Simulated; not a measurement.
Molecular dynamics of Mg$_{6}$H$_{13}$F

Input:

```yaml
crystal:
  lattice:
    - [5.433682, 0.0, 0.0]
    - [1.679049, 5.167755, 0.0]
    - [0.0, 0.0, 19.73215]
  atoms:
    - { symbol: Mg, position: [0.0, 0.0, 0.0506787] }
    - { symbol: Mg, position: [0.3819687, 0.3819687, 0.1062871] }
    - { symbol: H, position: [0.1615297, 0.1615297, 0.1187433] }
    - { symbol: H, position: [0.0759687, 0.6879687, 0.1062871] }
    - { symbol: H, position: [0.6024077, 0.6024077, 0.0938308] }
    - { symbol: H, position: [0.6879687, 0.0759687, 0.1062871] }
    - { symbol: Mg, position: [0.7639375, 0.7639375, 0.1618954] }
    - { symbol: Mg, position: [0.1459062, 0.1459062, 0.2175038] }
    - { symbol: H, position: [0.9254672, 0.9254672, 0.22996] }
    - { symbol: H, position: [0.8399062, 0.4519062, 0.2175038] }
    - { symbol: H, position: [0.3663452, 0.3663452, 0.2050475] }
    - { symbol: H, position: [0.4519062, 0.8399062, 0.2175038] }
    - { symbol: Mg, position: [0.527875, 0.527875, 0.2731121] }
    - { symbol: Mg, position: [0.9098437, 0.9098437, 0.3287204] }
    - { symbol: H, position: [0.6894047, 0.6894047, 0.3411767] }
    - { symbol: H, position: [0.6038437, 0.2158437, 0.3287204] }
    - { symbol: H, position: [0.1302827, 0.1302827, 0.3162642] }
    - { symbol: H, position: [0.2158437, 0.6038437, 0.3287204] }
    - { symbol: F, position: [0.4177459, 0.9177247, 0.4850458] }
    - { symbol: H, position: [0.494114, 0.755578, 0.5053173] }
basis:
  ecutwfc: 420.0
kpoints:
  mp_grid: { grid: [3, 3, 1] }
hamiltonian:
  xc: pbe
scf:
  occupations: { method: fermi_dirac, width: 0.05 }
  lower_state_search: "off"
md:
  timestep: 0.5
  n_steps: 500
  ensemble: nve
  initial_velocities: zero
  seed: 148648
  initial_site_velocities:
    - { site: 18, velocity: [0.017856, 0.0, -0.021279] }
    - { site: 19, velocity: [0.017856, 0.0, -0.021279] }
  constraints: [{ sites: [0, 1, 2, 3, 4, 5] }]
```

Run as:

```bash
$ dft run input.yaml --threads 2 --pin off --max-ram 5120MiB --backend cpu --events-out ev --progress --plain --runs-dir out
```

It starts from an unrelaxed structure (largest force component 1.13 eV/Å).

Output, in part (step lines):

```
md step     0: t =     0.00 fs  T =   442.1 K  F+E_penalty+E_count = -12555.54485697 eV  E_kin = 0.799997 eV  conserved = -12554.74486012 eV  (16 SCF iters)
md step     1: t =     0.50 fs  T =   443.1 K  F+E_penalty+E_count = -12555.54680991 eV  E_kin = 0.801940 eV  conserved = -12554.74487015 eV  (7 SCF iters)
md step     2: t =     1.00 fs  T =   446.4 K  F+E_penalty+E_count = -12555.55264608 eV  E_kin = 0.807748 eV  conserved = -12554.74489762 eV  (8 SCF iters)
md step     3: t =     1.50 fs  T =   451.5 K  F+E_penalty+E_count = -12555.56193214 eV  E_kin = 0.816997 eV  conserved = -12554.74493506 eV  (9 SCF iters)
md step     4: t =     2.00 fs  T =   458.2 K  F+E_penalty+E_count = -12555.57407950 eV  E_kin = 0.829106 eV  conserved = -12554.74497336 eV  (10 SCF iters)
md step     5: t =     2.50 fs  T =   466.1 K  F+E_penalty+E_count = -12555.58848444 eV  E_kin = 0.843478 eV  conserved = -12554.74500611 eV  (3 SCF iters)
md step     6: t =     3.00 fs  T =   475.0 K  F+E_penalty+E_count = -12555.60462666 eV  E_kin = 0.859594 eV  conserved = -12554.74503268 eV  (3 SCF iters)
md step     7: t =     3.50 fs  T =   484.6 K  F+E_penalty+E_count = -12555.62207901 eV  E_kin = 0.877021 eV  conserved = -12554.74505842 eV  (4 SCF iters)
[... lines left out ...]
md step   500: t =   250.00 fs  T =   657.2 K  F+E_penalty+E_count = -12555.93484479 eV  E_kin = 1.189359 eV  conserved = -12554.74548611 eV  (8 SCF iters)
```

The steps, from the saved trajectory:

```
time (fs)  T (K)  potential energy less start (eV)  conserved less start (meV/atom)
      0.0    442                             0.000                             0.00
      8.0    553                            -0.200                            -0.02
     16.0    574                            -0.239                            -0.02
     24.0    592                            -0.271                            -0.01
     32.0    704                            -0.475                            -0.01
     40.0    773                            -0.600                            -0.03
     48.0    672                            -0.417                            -0.01
     56.0    671                            -0.415                            -0.02
     64.0    623                            -0.328                            -0.02
     72.0    535                            -0.169                            -0.01
     80.0    528                            -0.155                            -0.01
     88.0    574                            -0.240                            -0.02
     96.0    507                            -0.118                            -0.04
    104.0    479                            -0.067                            -0.03
    112.0    482                            -0.073                            -0.04
    120.0    537                            -0.172                            -0.04
    128.0    499                            -0.103                            -0.02
    136.0    406                             0.065                            -0.04
    144.0    468                            -0.047                            -0.02
    152.0    500                            -0.103                             0.04
    160.0    665                            -0.405                            -0.06
    168.0    665                            -0.406                            -0.11
    176.0    744                            -0.548                            -0.07
    184.0    553                            -0.201                             0.01
    192.0    554                            -0.203                             0.01
    200.0    775                            -0.604                            -0.06
    208.0    737                            -0.536                            -0.12
    216.0    616                            -0.317                            -0.10
    224.0    536                            -0.172                            -0.09
    232.0    598                            -0.285                            -0.10
    240.0    739                            -0.539                            -0.07
    248.0    670                            -0.413                            -0.06
```

The run went to its last step. The conserved energy stayed within 0.16 meV per atom of its start (net change -0.031 meV per atom), so the integration is sound. A run of 0.25 ps of so small a system gives no equilibrium averages. Limits of this set-up: coarse k mesh, thin slab, slab without dipole correction, no dispersion correction for a molecule that may bind weakly.

Mean squared displacements from the first frame to the last: Mg 0.26 Å², H 1.50 Å², F 6.69 Å².

Last frame:

```xyz
20
Lattice="5.4337 0.0000 0.0000 1.6790 5.1678 0.0000 0.0000 0.0000 19.7322" Properties=species:S:1:pos:R:3
Mg 0.000 0.000 1.000
Mg 2.717 1.974 2.097
H 1.149 0.835 2.343
H 1.568 3.555 2.097
H 4.285 3.113 1.851
H 3.866 0.393 2.097
Mg 5.217 3.822 3.165
Mg 0.932 0.448 4.314
H 6.656 5.356 2.975
H 5.138 2.074 3.795
H 2.660 1.746 4.246
H 3.737 4.247 4.038
Mg 4.269 2.432 5.446
Mg 7.049 4.423 7.285
H 5.804 3.549 5.991
H 2.522 0.881 6.455
H 0.227 0.791 6.013
H 3.240 3.479 6.619
F 6.124 5.385 8.608
H 4.132 5.982 7.264
```

The run took 28 min on 2 threads of Intel(R) Xeon(R) Platinum 8175M CPU @ 2.50GHz (Skylake/Cascade Lake) (shared host), peak memory 0.92 GiB.
